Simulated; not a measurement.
**Ga2F (quartet): correlated methods under varied settings**

Aim: run Ga2F (quartet) at one geometry under a spread of methods and options, and see what each costs and gives.

The runs use an electronic-structure code, Gaussian basis; the settings change from run to run.

29 further runs of the same task are left out: 8 for a known fault of the program, 10 that didn't finish, 11 set aside as unsound or not needed.

**1. What is computed**

The geometry is a PBE0/def2-TZVP stationary point (not a proven minimum) of the parent state, kept for this charge and spin. No spin-orbit coupling is included. The filled d shell of Ga may be among the frozen orbitals whatever the setting's name suggests; the logs give the count.

3 atoms, charge 0, spin multiplicity 4.

Atoms are counted from 1 here; the program's logs count them from 0.

Bond lengths: F1–Ga2 2.024 Å, F1–Ga3 2.024 Å. Angles: Ga2–F1–Ga3 90.2°.

As a file:

```xyz
3
charge 0, multiplicity 4
F     0.00000   -1.25761    0.00000
Ga    0.00000    0.17134    1.43297
Ga    0.00000    0.17134   -1.43297
```

**2. MP2 on UHF/6-31G**

File in.yaml:

```yaml
crystal:
  periodic: [false, false, false]
  atoms:
    - {symbol: F, position_ang: [0.000000, -1.257606, 0.000000]}
    - {symbol: Ga, position_ang: [0.000000, 0.171339, 1.432973]}
    - {symbol: Ga, position_ang: [0.000000, 0.171339, -1.432973]}
basis:
  gaussian: {orbitals: 6-31G}
magnetization: {spin_polarized: true, initial_magnetization: 3}
correlation: {method: mp2, electrons: outside_noble_gas}
accuracy: high
```

Started as:

```bash
$ dft run in.yaml --threads 1 --pin off --events-out ev --progress --plain --max-ram 2393MiB
```

What it wrote:

```text
Functional definition: HF
  name "HF"
  cite "Fock, Z. Phys. 61, 126 (1930) doi:10.1007/BF01340294"
  parent pbe
  exchange = exact_x
  correlation = 0
1080 factors; integrals over basis functions are off by at most 5.8e-9 eV
mean field evaluation 1: about -107352.7069 eV, gradient 1.6e1 eV
mean field evaluation 2: about -107352.8842 eV, gradient 1.6e1 eV
mean field evaluation 4: about -107354.3026 eV, gradient 2.4e0 eV
mean field evaluation 8: about -107354.4926 eV, gradient 1.8e-1 eV
mean field evaluation 16: about -107354.4935 eV, gradient 8.9e-3 eV
mean field evaluation 32: about -107354.4935 eV, gradient 1.3e-6 eV
mean field evaluation 64: about -107354.4935 eV, gradient 1.2e-6 eV
mean field evaluation 96: about -107354.4947 eV, gradient 3.8e-2 eV
mean field evaluation 128: about -107355.2332 eV, gradient 1.7e-1 eV
mean field -107355.23378311 eV, -3945.2320735382 hartree, gradient 1.2e-8 eV, S^2 3.781127; 10 other end points of the search recorded, 0 dependent functions left out
29 core orbitals not correlated, not the lowest: weight in the atoms' cores, before any rotation towards them, 0.993 or more for the frozen orbitals, at most 0.011 for the correlated occupied ones
reference -107355.23378311 eV, -3945.2320735382 hartree; 8, 5 occupied and 30, 33 virtual orbitals, 1080 factors
second order -4.57399432 eV of doubles, -0.00000000 eV of singles
Total energy: -107359.80777743 eV, -3945.4001647290 hartree
```

Wall time 9.5 s (1 thread of Arm Neoverse V2, shared host).

From the report: ⟨S²⟩ of the determinant 3.781 (pure quartet: 3.75).

**3. CASSCF(3,8)/cc-pVDZ**

File in.yaml:

```yaml
crystal:
  periodic: [false, false, false]
  atoms:
    - {symbol: F, position_ang: [0.000000, -1.257606, 0.000000]}
    - {symbol: Ga, position_ang: [0.000000, 0.171339, 1.432973]}
    - {symbol: Ga, position_ang: [0.000000, 0.171339, -1.432973]}
basis:
  gaussian: {orbitals: cc-pVDZ}
magnetization: {spin_polarized: false, initial_magnetization: 3}
correlation: {active_space: {window: {electrons: 3, orbitals: 8}}}
output: {forces: true}
```

Launched as before.

What it wrote (excerpt; [...] marks lines left out):

```text
Functional definition: HF
  name "HF"
  cite "Fock, Z. Phys. 61, 126 (1930) doi:10.1007/BF01340294"
  parent pbe
[...]
783 factors; integrals over basis functions are off by at most 6.0e-4 eV
[...]
mean field -107371.53883265 eV, -3945.8312730571 hartree, gradient 8.0e-6 eV, S^2 3.750000; 5 other end points of the search recorded, 0 dependent functions left out
reference -107371.53883265 eV, -3945.8312730571 hartree; 37, 34 occupied and 31, 34 virtual orbitals, 783 factors
state -107371.78671050 eV, -3945.8403823998 hartree
[...]
WARN: the results are in doubt because the forces break the atoms' symmetry
Total energy: -107371.78671050 eV, -3945.8403823998 hartree
Atom 0 at     0.000000    -1.257606     0.000000 Å, force    -0.000000     0.742709    -0.446659 eV/Å
Atom 1 at     0.000000     0.171339     1.432973 Å, force     0.000000    -0.148653    -0.282983 eV/Å
Atom 2 at     0.000000     0.171339    -1.432973 Å, force     0.000000    -0.594057     0.729642 eV/Å
Dipole moment:    -0.000000     0.287166     0.272880 e Å
In doubt: the forces break the atoms' symmetry
```

It took 19 s on 1 thread of Arm Neoverse V2, shared host.

From the report: 56 determinants; active occupations 1.00, 0.99, 0.99, 0.01, 0.01, 0.00, 0.00, 0.00. Mind the lines of doubt at the end of the log.

**4. NEVPT2(5,5)/cc-pVDZ**

in.yaml, as its differences from that of step 3:

```diff
@@ -9,3 +9,3 @@
 magnetization: {spin_polarized: false, initial_magnetization: 3}
-correlation: {active_space: {window: {electrons: 3, orbitals: 8}}}
+correlation: {method: sc_nevpt2, electrons: outside_noble_gas, active_space: {window: {electrons: 5, orbitals: 5}, states: [{multiplicity: 4, weights: [0.5, 1, 0.5]}], root: 2}}
 output: {forces: true}
```

Launched as before.

What it wrote (excerpt; [...] marks lines left out):

```text
Functional definition: HF
  name "HF"
  cite "Fock, Z. Phys. 61, 126 (1930) doi:10.1007/BF01340294"
  parent pbe
[...]
1342 factors; integrals over basis functions are off by at most 1.6e-7 eV
[...]
mean field -107371.53908959 eV, -3945.8312824993 hartree, gradient 1.8e-6 eV, S^2 3.750000; 5 other end points of the search recorded, 0 dependent functions left out
reference -107370.68260329 eV, -3945.7998072085 hartree; 37, 34 occupied and 31, 34 virtual orbitals, 1342 factors
state -107371.80121377 eV, -3945.8409153853 hartree
state -107371.48661055 eV, -3945.8293539300 hartree
state -107370.16764302 eV, -3945.7808827675 hartree
state -107371.80121377 eV, -3945.8409153853 hartree; corrected -107378.70263783 eV, -3946.0945380416 hartree
state -107371.48661055 eV, -3945.8293539300 hartree; corrected -107378.27286332 eV, -3946.0787441195 hartree
state -107370.16764302 eV, -3945.7808827675 hartree; corrected -107377.15894996 eV, -3946.0378085586 hartree
[...]
Total energy: -107377.15894996 eV, -3946.0378085586 hartree
Atom 0 at     0.000000    -1.257606     0.000000 Å, force    -0.000000     0.649792     0.000000 eV/Å
Atom 1 at     0.000000     0.171339     1.432973 Å, force    -0.000000    -0.324896    -0.378688 eV/Å
Atom 2 at     0.000000     0.171339    -1.432973 Å, force    -0.000000    -0.324896     0.378688 eV/Å
Dipole moment:    -0.000000     0.151999     0.000000 e Å
```

It took 17 s on 1 thread of Arm Neoverse V2, shared host; peak memory 0.29 GiB.


**5. MP2 on UHF/cc-pVDZ**

File in.yaml:

```yaml
crystal:
  periodic: [false, false, false]
  atoms:
    - {symbol: F, position_ang: [0.000000, -1.257606, 0.000000]}
    - {symbol: Ga, position_ang: [0.000000, 0.171339, 1.432973]}
    - {symbol: Ga, position_ang: [0.000000, 0.171339, -1.432973]}
basis:
  gaussian: {orbitals: cc-pVDZ}
magnetization: {spin_polarized: true, initial_magnetization: 3}
correlation: {method: mp2, electrons: outside_noble_gas}
```

Same command.

What it wrote (excerpt; [...] marks lines left out):

```text
Functional definition: HF
  name "HF"
  cite "Fock, Z. Phys. 61, 126 (1930) doi:10.1007/BF01340294"
  parent pbe
[...]
783 factors; integrals over basis functions are off by at most 6.0e-4 eV
[...]
mean field -107371.64393915 eV, -3945.8351356495 hartree, gradient 5.9e-6 eV, S^2 3.782506; 10 other end points of the search recorded, 0 dependent functions left out
29 core orbitals not correlated, not the lowest: weight in the atoms' cores, before any rotation towards them, 0.993 or more for the frozen orbitals, at most 0.019 for the correlated occupied ones
reference -107371.64393915 eV, -3945.8351356495 hartree; 8, 5 occupied and 31, 34 virtual orbitals, 783 factors
second order -6.96007822 eV of doubles, -0.00000000 eV of singles
Total energy: -107378.60401737 eV, -3946.0909138065 hartree
```

It took 8.5 s on 1 thread of Arm Neoverse V2, shared host.

From the report: ⟨S²⟩ of the determinant 3.783 (pure quartet: 3.75).

**6. CCSD(T) on ROHF/cc-pVDZ**

in.yaml, as its differences from that of step 5:

```diff
@@ -8,3 +8,3 @@
   gaussian: {orbitals: cc-pVDZ}
-magnetization: {spin_polarized: true, initial_magnetization: 3}
-correlation: {method: mp2, electrons: outside_noble_gas}
+magnetization: {spin_polarized: false, initial_magnetization: 3}
+correlation: {method: ccsd_t, electrons: outside_noble_gas, diis_vectors: 1}
```

Launched as before.

What it wrote (excerpt; [...] marks lines left out):

```text
Functional definition: HF
  name "HF"
  cite "Fock, Z. Phys. 61, 126 (1930) doi:10.1007/BF01340294"
  parent pbe
[...]
783 factors; integrals over basis functions are off by at most 6.0e-4 eV
[...]
mean field -107371.53883265 eV, -3945.8312730571 hartree, gradient 8.0e-6 eV, S^2 3.750000; 11 other end points of the search recorded, 0 dependent functions left out
[...]
determinant -107371.53883265 eV, -3945.8312730571 hartree, with singles and doubles -107379.07885871 eV, -3946.1083639039 hartree
determinant -107370.68233420 eV, -3945.7997973194 hartree, with singles and doubles -107379.04401350 eV, -3946.1070833661 hartree
determinant -107369.79237319 eV, -3945.7670918555 hartree, with singles and doubles -107377.55636943 eV, -3946.0524134548 hartree
determinant -107369.72989667 eV, -3945.7647958856 hartree, with singles and doubles -107377.37730773 eV, -3946.0458330588 hartree
[...]
determinant -107368.91134105 eV, -3945.7347145216 hartree, with singles and doubles -107376.58569853 eV, -3946.0167419570 hartree
determinant -107368.37803721 eV, -3945.7151159669 hartree, with singles and doubles -107376.34155729 eV, -3946.0077699321 hartree
determinant -107371.53883265 eV, -3945.8312730571 hartree, with singles and doubles -107379.10751959 eV, -3946.1094171718 hartree
determinant -107370.68233420 eV, -3945.7997973194 hartree, with singles and doubles -107379.04673961 eV, -3946.1071835485 hartree
29 core orbitals not correlated, not the lowest: weight in the atoms' cores, before any rotation towards them, 0.984 or more for the frozen orbitals, at most 0.020 for the correlated occupied ones
reference -107370.68233420 eV, -3945.7997973194 hartree; 8, 5 occupied and 31, 34 virtual orbitals, 783 factors
second order -7.80949973 eV of doubles, -0.04129089 eV of singles
cycle   1  -8.36440172 eV  change    3.7e-6 eV  update   4.1e-6
perturbative correction -0.37066273 eV, -0.0136216041 hartree
Total energy: -107379.41739864 eV, -3946.1208050169 hartree
```

It took 26 s on 1 thread of Arm Neoverse V2, shared host.

From the report: correlation -8.7351 eV; T1 0.037; largest double amplitude 0.25.

**7. The runs in one table**

Where basis and cores are those of an earlier RCCSDT(Q)/cc-pVDZ run (-107379.5172 eV), and the state is the same kind, the miss against it is given. † marks a result that the program doubts.

```csv
level,correlated,functions,energy (eV),from RCCSDT(Q) (meV),time
MP2 on UHF/6-31G,outside noble gas,67,-107359.8078,,9.5 s
"CASSCF(3,8)/cc-pVDZ †",,68,-107371.7867,7730.5,19 s
"NEVPT2(5,5)/cc-pVDZ (excited root 2 of an average)",outside noble gas,68,-107377.1589,,17 s
MP2 on UHF/cc-pVDZ,outside noble gas,68,-107378.6040,913.2,8.5 s
CCSD(T) on ROHF/cc-pVDZ,outside noble gas,68,-107379.4174,99.8,26 s
```

**8. Results**

| quantity | value |
| --- | --- |
| runs | 5 |
| quickest | MP2 on UHF/cc-pVDZ, 8.5 s |
| slowest | CCSD(T) on ROHF/cc-pVDZ, 26 s |

What this shows: Total energies in different bases, with other cores or another treatment of relativity can't be set against each other. CCSD(T) on ROHF/cc-pVDZ took 3 times as long as MP2 on UHF/cc-pVDZ; the jobs differ in more than the method. Among the correlated runs with a miss given, it spans +100 to +913 meV. Hartree-Fock, CASSCF and CASCI lack dynamic correlation by design.
